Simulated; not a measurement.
# Hf2Ni: structure and electronic properties, part 3 of 3

Aim: for Hf2Ni, find the equilibrium cell and compute bands, density of states and charges.

DFT PBEsol, scalar-relativistic, plane waves, PAW. The steps go on from the part before.

## (4) Static run: bands, density of states and charges

File input.yaml:

```yaml
crystal:
  lattice:
    - [-3.1738915551, 3.1738915551, 2.5711539443]
    - [3.1738915551, -3.1738915551, 2.5711539443]
    - [3.1738915551, 3.1738915551, -2.5711539443]
  atoms:
    - { symbol: Hf, position: [0.6637845074, 0.1637845074, 0.8275690149] }
    - { symbol: Hf, position: [0.1637845074, 0.3362154926, 0.5] }
    - { symbol: Hf, position: [0.3362154926, 0.8362154926, 0.1724309851] }
    - { symbol: Hf, position: [0.8362154926, 0.6637845074, 0.5] }
    - { symbol: Ni, position: [0.25, 0.25, 0.0] }
    - { symbol: Ni, position: [0.75, 0.75, 0.0] }
basis:
  ecutwfc: 420
kpoints:
  mp_grid: { grid: [10, 10, 10] }
  band_path:
    path:
      - [[0.0, 0.0, 0.0], [0.0, 0.0, 0.5], [-0.5, 0.5, 0.5], [0.0, 0.0, 0.0], [0.41406351, 0.41406351, -0.41406351]]
      - [[-0.41406351, 0.58593649, 0.41406351], [-0.5, 0.5, 0.5]]
      - [[0.0, 0.0, 0.5], [0.25, 0.25, 0.25], [0.0, 0.5, 0.0], [0.0, 0.0, 0.0]]
    npoints: 14
hamiltonian:
  xc: pbesol
scf:
  occupations: { method: gaussian, width: 0.1 }
  n_extra_bands: 15
output:
  forces: true
  stress: true
  eigenvalues: true
  populations: true
  dos: { projected: true, de: 0.02, nscf_kmesh: { grid: [15, 15, 15] } }
  bader: true
  write_density: true
  write_potential: true
  elf: true
  volumetric_format: npy
```

Command:

```sh
dft run input.yaml --threads 1 --pin off --max-ram 2560MiB --backend cpu --events-out ev --progress --plain --runs-dir out
```

Log:

```text
Warning: RAYON_NUM_THREADS=1 ignored (pool sized by the plan → 1); use --threads N
scf.n_extra_bands = 15 over 70 filled bands (N_el = 140.0): the run solves 85 bands
Engine: dft, aarch64-unknown-linux-gnu
Pseudopotentials: kind: paw
Pseudopotential: Hf, paw, valence charge 26, recommended cutoff 420 eV (normal), Hf.paw
Pseudopotential: Ni, paw, valence charge 18, recommended cutoff 420 eV (normal), Ni.paw
Functional definition: PBEsol
  exchange = pbesol_x
  correlation = pbesol_c
Crystal: 6 atoms, lattice volume = 103.603 Å³
Basis set: ecut = 420 eV, 2041 PW (Γ), exchange–correlation on 72×72×72 points (8 copies of the dense FFT grid, shifted against one another)
Bands: 85, of which v1, the nominal top of the filled ones, is band 70 counted from 1 (69 counted from 0)
Symmetry: 16 space group operations
Space group: I4/mcm (ITA 140), of the structure as read, at distance tolerance 4.7e-5 Å
k-points: 102 of 1000
Non-local potential: Hf, projectors of the file, l = 0: 3, l = 1: 2, l = 2: 2, l = 3: 3
Non-local potential: Ni, projectors of the file, l = 0: 3, l = 1: 2, l = 2: 3, l = 3: 1
PAW form: soft (Blöchl's): semilocal exchange-correlation on the pseudo side does not see the compensation charge
PAW frozen core: Hf, regenerated for the run's functional, and the local potential with it (the file was generated under x = pbe(κ = 0.804, μ = 0.2195149727645171), c = pbe(β = 0.06672455060314922))
PAW frozen core: Ni, regenerated for the run's functional, and the local potential with it (the file was generated under x = pbe(κ = 0.804, μ = 0.2195149727645171), c = pbe(β = 0.06672455060314922))
PAW one-centre angular grid: Hf, 590 points (default); XC on 64 Gauss nodes
PAW one-centre angular grid: Ni, 590 points (default); XC on 64 Gauss nodes
Initial density: superposition of atomic densities (neutral atoms: chi_scale 0, normalization atom), corrected by the library's trained network
Initial wavefunctions: pseudopotential atomic-orbital guess
Functional: x = pbesol(κ = 0.804, μ = 0.12345679012345678), c = pbesol(β = 0.046)
SCF iter   1: F=—  HF=-74004.167229 eV  |F-HF|=—  |Δ(HF+E_count)|=         —  Δρ=1.55e-2  dr2=2.02e-1  ethr=1.77e-3  ⟨swp⟩=5.2  Hψ=25875  notcnv=0  defer=50
preconditioner: auto → Kerker (q_TF=auto, 2.869 Å⁻¹)  [metal: Δε(μ)=0.006 eV  Ē_g=15.705 eV  σ=0.100 eV  W_gap=0.04  n_scr=46 (ndim 8)  ℏωp=39.3 eV  f_vac=0.000  D(μ)=5.74/eV (n_scr^D=62)]
SCF iter   2: F=—  HF=-74004.154834 eV  |F-HF|=—  |Δ(HF+E_count)|=   1.24e-2  Δρ=5.31e-3  dr2=3.21e-2  ethr=1.44e-4  ⟨swp⟩=2.0  Hψ=10427  notcnv=0  defer=144
SCF iter   3: F=—  HF=-74004.152584 eV  |F-HF|=—  |Δ(HF+E_count)|=   2.25e-3  Δρ=1.81e-3  dr2=5.22e-3  ethr=2.30e-5  ⟨swp⟩=1.0  Hψ=7988  notcnv=0  defer=144
SCF iter   4: F=—  HF=-74004.152107 eV  |F-HF|=—  |Δ(HF+E_count)|=   4.77e-4  Δρ=4.85e-4  dr2=5.15e-4  ethr=3.73e-6  ⟨swp⟩=2.0  Hψ=11929  notcnv=0  defer=144
SCF iter   5: F=—  HF=-74004.151866 eV  |F-HF|=—  |Δ(HF+E_count)|=   2.41e-4  Δρ=2.46e-4  dr2=4.90e-5  ethr=3.68e-7  ⟨swp⟩=2.3  Hψ=14696  notcnv=0  defer=144
SCF iter   6: F=—  HF=-74004.151871 eV  |F-HF|=—  |Δ(HF+E_count)|=   4.61e-6  Δρ=4.90e-5  dr2=2.82e-6  ethr=3.50e-8  ⟨swp⟩=2.6  Hψ=14835  notcnv=0  defer=144
SCF iter   7: F=—  HF=-74004.151871 eV  |F-HF|=—  |Δ(HF+E_count)|=   1.13e-8  Δρ=1.84e-5  dr2=4.03e-7  ethr=2.01e-9  ⟨swp⟩=2.8  Hψ=13893  notcnv=0  defer=144
SCF iter   8: F=-74004.151871 eV  HF=-74004.151871 eV  |F-HF|=3.99e-9  |Δ(HF+E_count)|=   4.64e-8  Δρ=3.12e-6  dr2=6.66e-9  ethr=7.14e-11  ⟨swp⟩=21.6  Hψ=82533  notcnv=0
SCF 1 converged in 8 iterations: F = -74004.151871 eV  dr2 = 6.66e-9
NSCF: frozen V_eff on 115 k-points
NSCF: frozen V_eff on 288 k-points
SCF converged after 8 iterations
Free energy (F): -74004.151871 eV
Harris-Foulkes:  -74004.151871 eV  (|F-HF|=3.99e-9)
Internal energy: -74004.123330 eV  (E = F + TS)
E sigma→0 (E₀):  -74004.137601 eV
Entropy (-TS):   -0.028540 eV (-4.757 meV/atom)
Fermi energy:    20.737781 eV
--- Per-component energies (eV) ---
  E_band       = -206.689609
  E_kinetic    = 2273.599413
  E_local      = -26423.348745  (includes V_loc(G=0)·N_el)
  E_nonlocal   = -3687.218620
  E_hartree    = 12143.613516
  E_xc         = -1364.663943
  E_vxc        = -1288.754710  (∫ρ·V_xc dr)
  E_paw        = -30417.060612  (= ΣΔE_a)
  E_vpaw       = 4631.801410  (= ΣTr[D̂ρ^β])
  E_aug_tail   = 0.000997  (compensation charges beyond the density's cutoff)
  E_ewald      = -26534.444281
  E_core_change = 5.398944  (= ΣΔE_core)
  E_smearing   = -0.028540  (= −TS)
  E_closure    = -0.000000  (closes the sum)
  Σ components = -74004.151871   (vs F -74004.151871, Δ=0.00e0)
--- Forces (eV/Å), atoms counted from 1 ---
  atom   1  Hf     0.00019063     0.00019063     0.00000000
  atom   2  Hf    -0.00019063     0.00019063     0.00000000
  atom   3  Hf    -0.00019063    -0.00019063     0.00000000
  atom   4  Hf     0.00019063    -0.00019063     0.00000000
  atom   5  Ni    -0.00000000     0.00000000     0.00000000
  atom   6  Ni     0.00000000    -0.00000000     0.00000000
  max |Σ_I F_I| component: 1.39e-17 eV/Å
--- Stress (GPa, compression-positive) ---
        0.004613       0.000000       0.000000
        0.000000       0.004613       0.000000
       -0.000000      -0.000000       0.003949
  P = ⅓ Tr σ = 0.0044 GPa (0.044 kbar)
--- Band table (eV; the first three rows and the last of 102) ---
  k-point 0: bands = ["-82.4507", "-82.4433", "-43.0592", "-42.9769", "-42.9711", "-42.9711", "-42.9630", "-42.9630", "-40.6590", "-40.6168", "-40.5698", "-40.5698", "-9.6451", "-9.5568", "-9.5292", "-9.5292", "-9.4356", "-9.4356", "-9.2962", "-9.2182", "-9.2045", "-8.9936", "-8.9936", "-8.9348", "9.3628", "9.3660", "9.3673", "9.3755", "9.3864", "9.3925", "9.3925", "9.4011", "9.4096", "9.4103", "9.4124", "9.4129", "9.4129", "9.4138", "9.4138", "9.4219", "9.4219", "9.4277", "9.4277", "9.4315", "9.4321", "9.4352", "9.4387", "9.4410", "9.4463", "9.4463", "9.4519", "9.4519", "12.8582", "16.8511", "16.8877", "17.2341", "17.2341", "17.8420", "18.3435", "18.3793", "18.4334", "19.1050", "19.1050", "19.2104", "19.8236", "19.8236", "19.9212", "20.4607", "20.4607", "20.8229", "20.8461", "21.0730", "21.0730", "21.2374", "22.9543", "22.9571", "22.9790", "23.6491", "23.6491", "25.6761", "26.1885", "26.1885", "26.8265", "26.9423", "28.5150"]
  k-point 1: bands = ["-82.4507", "-82.4433", "-43.0593", "-42.9769", "-42.9713", "-42.9711", "-42.9630", "-42.9630", "-40.6573", "-40.6166", "-40.5714", "-40.5698", "-9.6369", "-9.5712", "-9.5408", "-9.5297", "-9.4339", "-9.4135", "-9.2903", "-9.2120", "-9.2027", "-9.0117", "-8.9939", "-8.9382", "9.3632", "9.3668", "9.3682", "9.3757", "9.3849", "9.3924", "9.3943", "9.4009", "9.4065", "9.4070", "9.4117", "9.4135", "9.4147", "9.4154", "9.4164", "9.4214", "9.4218", "9.4279", "9.4292", "9.4314", "9.4328", "9.4347", "9.4387", "9.4404", "9.4453", "9.4463", "9.4506", "9.4524", "12.9678", "16.8039", "16.9020", "17.2798", "17.2799", "17.7726", "18.3256", "18.3376", "18.3709", "19.1095", "19.1280", "19.1352", "19.7117", "19.9122", "19.9135", "20.3327", "20.5082", "20.7869", "20.8182", "21.0807", "21.0831", "21.2791", "22.9798", "23.0588", "23.0712", "23.5818", "23.5875", "25.7474", "25.9681", "26.3132", "26.8655", "27.2571", "28.2757"]
  k-point 2: bands = ["-82.4507", "-82.4433", "-43.0594", "-42.9769", "-42.9717", "-42.9710", "-42.9630", "-42.9630", "-40.6528", "-40.6162", "-40.5759", "-40.5697", "-9.6128", "-9.5931", "-9.5674", "-9.5310", "-9.4272", "-9.3727", "-9.2782", "-9.2300", "-9.1643", "-9.0604", "-8.9951", "-8.9488", "9.3637", "9.3682", "9.3713", "9.3775", "9.3834", "9.3910", "9.3955", "9.4013", "9.4018", "9.4041", "9.4117", "9.4149", "9.4161", "9.4176", "9.4189", "9.4211", "9.4217", "9.4283", "9.4296", "9.4322", "9.4331", "9.4341", "9.4384", "9.4404", "9.4432", "9.4463", "9.4470", "9.4535", "13.2879", "16.6469", "17.0431", "17.3217", "17.4030", "17.5673", "18.0971", "18.3353", "18.3522", "18.8211", "19.1206", "19.1897", "19.5337", "19.8959", "20.0270", "20.1426", "20.6283", "20.6641", "20.7829", "21.0842", "21.1160", "21.2977", "23.0550", "23.3353", "23.3571", "23.4353", "23.4361", "25.6486", "25.9183", "26.5484", "26.9631", "27.5236", "27.6499"]
  k-point 101: bands = ["-82.4507", "-82.4433", "-43.0602", "-42.9769", "-42.9725", "-42.9725", "-42.9630", "-42.9630", "-40.6094", "-40.6094", "-40.5986", "-40.5930", "-9.7627", "-9.6397", "-9.5245", "-9.3950", "-9.3432", "-9.3432", "-9.3025", "-9.1602", "-9.1420", "-9.1420", "-9.0270", "-9.0270", "9.3835", "9.3835", "9.3872", "9.3880", "9.3880", "9.3902", "9.3965", "9.3994", "9.3994", "9.3994", "9.4057", "9.4113", "9.4143", "9.4143", "9.4151", "9.4190", "9.4190", "9.4225", "9.4234", "9.4239", "9.4319", "9.4393", "9.4393", "9.4393", "9.4393", "9.4413", "9.4449", "9.4510", "16.2304", "16.7216", "16.7216", "17.0374", "17.1061", "17.8592", "17.8592", "18.0767", "18.1896", "18.2732", "18.3320", "18.3736", "19.1033", "19.1033", "19.8017", "20.1525", "20.1525", "20.2244", "20.7980", "21.9252", "21.9474", "22.3427", "22.4212", "22.4212", "23.6167", "24.1775", "24.1775", "24.2287", "25.9811", "26.0822", "26.0822", "26.1093", "26.6460"]
--- Löwdin populations: 6 sites ---
  site symbol       q [e]
     0     Hf     26.0135
     1     Hf     26.0135
     2     Hf     26.0135
     3     Hf     26.0135
     4     Ni     17.6575
     5     Ni     17.6575
  spilling = 0.004507 (of n_electrons = 140.000000)
--- Bader charges: 6 sites ---
  site symbol  charge [e]  shift [e]
     0     Hf      0.6642     0.0000
     1     Hf      0.6642     0.0000
     2     Hf      0.6642     0.0000
     3     Hf      0.6642     0.0000
     4     Ni     -1.3290     0.0001
     5     Ni     -1.3277     0.0001
  estimated error of the sums over rays = 6.4e-4 e
```

Run time: 5.6 min. Hardware: 1 thread of Arm Neoverse V1, shared host; peak memory 1.5 GiB.

Site by site:

```tsv
atom	Löwdin electrons	Bader charge (e)	Bader volume (Å³)
Hf1	26.01	+0.66	17.8
Hf2	26.01	+0.66	17.8
Hf3	26.01	+0.66	17.8
Hf4	26.01	+0.66	17.8
Ni5	17.66	-1.33	16.3
Ni6	17.66	-1.33	16.3
```

The Löwdin counts miss 0.63 of the 140 electrons, which the atomic orbitals do not span, so they are no charges.

From bands.tsv, the levels nearest the Fermi level at the path's corners, in eV from the Fermi level:

```tsv
point	band 67	band 68	band 69	band 70	band 71	band 72	band 73	band 74
Γ	-0.82	-0.28	-0.28	0.09	0.11	0.34	0.34	0.50
X	-0.83	-0.66	-0.55	-0.38	0.32	0.43	0.52	0.62
M	-0.94	-0.58	-0.58	-0.51	0.06	1.19	1.21	1.60
Γ	-0.82	-0.28	-0.28	0.09	0.11	0.34	0.34	0.50
Z	-1.00	-0.80	-0.48	-0.48	0.17	1.26	1.44	1.78
Z0	-1.00	-0.80	-0.48	-0.48	0.17	1.26	1.44	1.78
M	-0.94	-0.58	-0.58	-0.51	0.06	1.19	1.21	1.60
X	-0.83	-0.66	-0.55	-0.38	0.32	0.43	0.52	0.62
P	-0.11	-0.11	-0.01	-0.01	0.05	0.05	0.72	0.72
N	-0.68	-0.68	-0.23	-0.23	0.71	0.71	0.94	0.94
Γ	-0.82	-0.28	-0.28	0.09	0.11	0.34	0.34	0.50
```

Counts of states by energy window (eV from the Fermi level), total and by projection:

```csv
from,to,total,Hf 6s,Hf 5d,Ni 3d
-7,-6,0.60,0.35,0.04,0.01
-6,-5,1.02,0.44,0.17,0.03
-5,-4,2.01,0.67,0.68,0.26
-4,-3,6.37,0.76,2.27,3.01
-3,-2,12.08,0.22,2.04,9.36
-2,-1,6.21,0.30,1.82,3.83
-1,0,7.45,0.35,5.46,1.15
0,1,5.93,0.24,4.26,0.73
1,2,4.48,0.18,3.24,0.64
2,3,3.28,0.06,2.83,0.28
3,4,3.62,0.12,3.10,0.20
4,5,3.90,0.15,3.36,0.13
```

The solved bands begin to run out at 5.6 eV, so nothing above is shown.

A further 104 or so states lie below the table's range.

The maps below are laid out on this run's own conventional cell (a, b, c = 6.348, 6.348, 5.142 Å).

Density in a lattice plane of the grid's cell (edges 6.35 and 6.35 Å, at 0.000 of the third edge), which holds Hf.

Values in e/Å³, 12 rows by 12 columns:
```
 0.28  0.25  0.20  0.17  0.18  0.19  0.34  4.24 11.64  3.38  0.34  0.25
 0.21  0.34  0.53  0.30  0.19  0.18  0.53 11.64 32.90  9.40  0.53  0.20
 0.28  3.40  9.39  2.80  0.30  0.17  0.28  3.38  9.40  2.82  0.30  0.17
 0.53 11.64 32.91  9.39  0.53  0.20  0.21  0.34  0.53  0.30  0.19  0.18
 0.34  4.21 11.64  3.40  0.34  0.25  0.28  0.25  0.20  0.17  0.18  0.19
 0.22  0.34  0.53  0.28  0.21  0.28  0.32  0.28  0.21  0.28  0.53  0.34
 0.34  0.19  0.18  0.17  0.20  0.25  0.28  0.25  0.34  3.40 11.64  4.21
 0.53  0.18  0.19  0.30  0.53  0.34  0.21  0.20  0.53  9.39 32.91 11.64
 0.28  0.17  0.30  2.82  9.40  3.38  0.28  0.17  0.30  2.80  9.39  3.40
 0.21  0.20  0.53  9.40 32.90 11.64  0.53  0.18  0.19  0.30  0.53  0.34
 0.28  0.25  0.34  3.38 11.64  4.24  0.34  0.19  0.18  0.17  0.20  0.25
 0.32  0.28  0.21  0.28  0.53  0.34  0.22  0.34  0.53  0.28  0.21  0.28
```
Columns run along the first of these edges and rows up along the second, over one cell in 12 and 12 even steps from the bottom left corner. Atoms in the plane (fractional): Hf at (0.16, 0.66), Hf at (0.34, 0.16), Hf at (0.84, 0.34), Hf at (0.66, 0.84).

ELF in the same plane.

Values, 12 rows by 12 columns:
```
0.40 0.38 0.30 0.28 0.38 0.37 0.16 0.66 0.82 0.62 0.14 0.38
0.27 0.14 0.18 0.16 0.38 0.38 0.20 0.82 0.79 0.82 0.18 0.30
0.10 0.62 0.82 0.62 0.16 0.28 0.10 0.62 0.82 0.61 0.16 0.28
0.20 0.82 0.79 0.82 0.18 0.30 0.27 0.14 0.18 0.16 0.38 0.38
0.16 0.66 0.82 0.62 0.14 0.38 0.40 0.38 0.30 0.28 0.38 0.37
0.16 0.16 0.20 0.10 0.27 0.40 0.36 0.40 0.27 0.10 0.20 0.16
0.16 0.37 0.38 0.28 0.30 0.38 0.40 0.38 0.14 0.62 0.82 0.66
0.20 0.38 0.38 0.16 0.18 0.14 0.27 0.30 0.18 0.82 0.79 0.82
0.10 0.28 0.16 0.61 0.82 0.62 0.10 0.28 0.16 0.62 0.82 0.62
0.27 0.30 0.18 0.82 0.79 0.82 0.20 0.38 0.38 0.16 0.18 0.14
0.40 0.38 0.14 0.62 0.82 0.66 0.16 0.37 0.38 0.28 0.30 0.38
0.36 0.40 0.27 0.10 0.20 0.16 0.16 0.16 0.20 0.10 0.27 0.40
```
Columns run along the first of these edges and rows up along the second, over one cell in 12 and 12 even steps from the bottom left corner. Atoms in the plane (fractional): Hf at (0.16, 0.66), Hf at (0.34, 0.16), Hf at (0.84, 0.34), Hf at (0.66, 0.84).

Both are smooth fields of the valence electrons: close to the nuclei they are not physical.

Outside the cores ELF peaks at 0.58 between the atoms, 1.9 Å from Hf; 0.47 beside Ni, off the lines to its neighbours, 1.5 Å from Ni.

## (5) Outcome

This closing draws on all 3 parts. Changes of volume or cell count from the first structure of part 1.

```
                                                               quantity                                                                      value
                                            relaxed cell (conventional)  a = 6.348 Å, b = 6.348 Å, c = 5.142 Å, α = 90.00°, β = 90.00°, γ = 90.00°
                                                   space group (0.01 Å)                                                           I4/mcm (No. 140)
                                                                 volume                                                              17.27 Å³/atom
formation energy (elements from runs with the same settings, not shown)                                                              -0.35 eV/atom
                                                                    gap                                                               none (metal)
                                              states at the Fermi level                                                       3.93 per eV per cell
                                                          Bader charges                                                       Hf +0.66, Ni -1.33 e
```

In words: The cell shrank by 3.8 % in volume on relaxing. That is more than thermal expansion of the reported cell explains. It comes out metallic. Of the projected weight within 0.25 eV of the Fermi level, the largest part is Hf 5d (77 %). Bader charges reach 1.3 e, so charge transfer in this metal is strong. Spin-orbit coupling is left out, which matters for the bands of Hf. A spin-polarised run here lost its starting moments, which speaks against magnetism, though one start doesn't rule it out.
